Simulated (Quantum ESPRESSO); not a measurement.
# TaVN2 under changes of volume

One of the cells (9.990 Å³/atom); the others are scaled copies at fixed shape and fractional positions:

```
Ta V N
1.0
     3.04987    0.00000    0.00000
     0.00000    3.04987    0.00000
     0.00000    0.00000    4.29606
Ta V N
1 1 2
Cartesian
  0.0000 0.0000 0.0000
  1.5249 1.5249 2.1480
  1.5249 1.5249 0.0000
  0.0000 0.0000 2.1480
```

The cell comes from a database or a generator and needn't be the stable form of this composition.

* Program: Quantum ESPRESSO 7.5
* Functional: LDA
* Potentials or basis: GBRV 1.5 LDA
* Cutoff: 762 eV
* Density cutoff: 6095 eV
* k mesh: 9 × 9 × 6
* Occupations: fermi-dirac, width 0.05 eV
* Spin: collinear spin, ferromagnetic start
* Starting moments: [0.0, 2.0, 0.0, 0.0] μB

| volume (Å³/atom) | energy over the lowest point (meV/atom) | pressure (GPa) | moment (μB per cell) |
| --- | --- | --- | --- |
| 9.391 | 0.00 | 1.0 | 0.00 |
| 9.591 | 3.42 | -6.5 | 0.00 |
| 9.790 | 15.65 | -13.2 | 0.00 |
| 9.990 | 35.78 | -19.2 | 0.00 |
| 10.190 | 62.72 | -24.3 | 0.33 |
| 10.390 | ? | ? | ? |
| 10.590 | 133.75 | -32.6 | 0.77 |

Problem. What does the run at 10.390 Å³/atom give?

Solution. Energy over the lowest point 95.69 meV/atom; pressure -28.7 GPa; moment 0.59 μB per cell.

Worked out: A Birch-Murnaghan fit of order 3 (a polynomial in V^(-2/3)) to the other rows has its minimum at 9.42 Å³/atom with B0 = V·E''(V) = 377 GPa and B' = 5.3 at fixed shape and positions, which overstates the stiffness. It gives 95.63 meV/atom at 10.390 Å³/atom, against the run's 95.69, and -dE/dV = -28.5 GPa, against -28.7. A parabola through the other rows of the moment, of slope 1.33 μB per Å³/atom there, gives 0.48 μB, against the run's 0.59.

Energies are extrapolated to zero smearing.

Caveats: the cell as given lies far from equilibrium (some runs).

Run times: 7 timed runs behind this (LDA single point; inputs of 4 atoms) took 79 s to 2 min of wall time each (median 92 s), on 2 MPI ranks of Arm Neoverse V2. Launch command: `OMP_NUM_THREADS=1 mpirun -n 2 pw.x -nk 2 -in pw.in > pw.out`. The hosts were shared with other jobs.
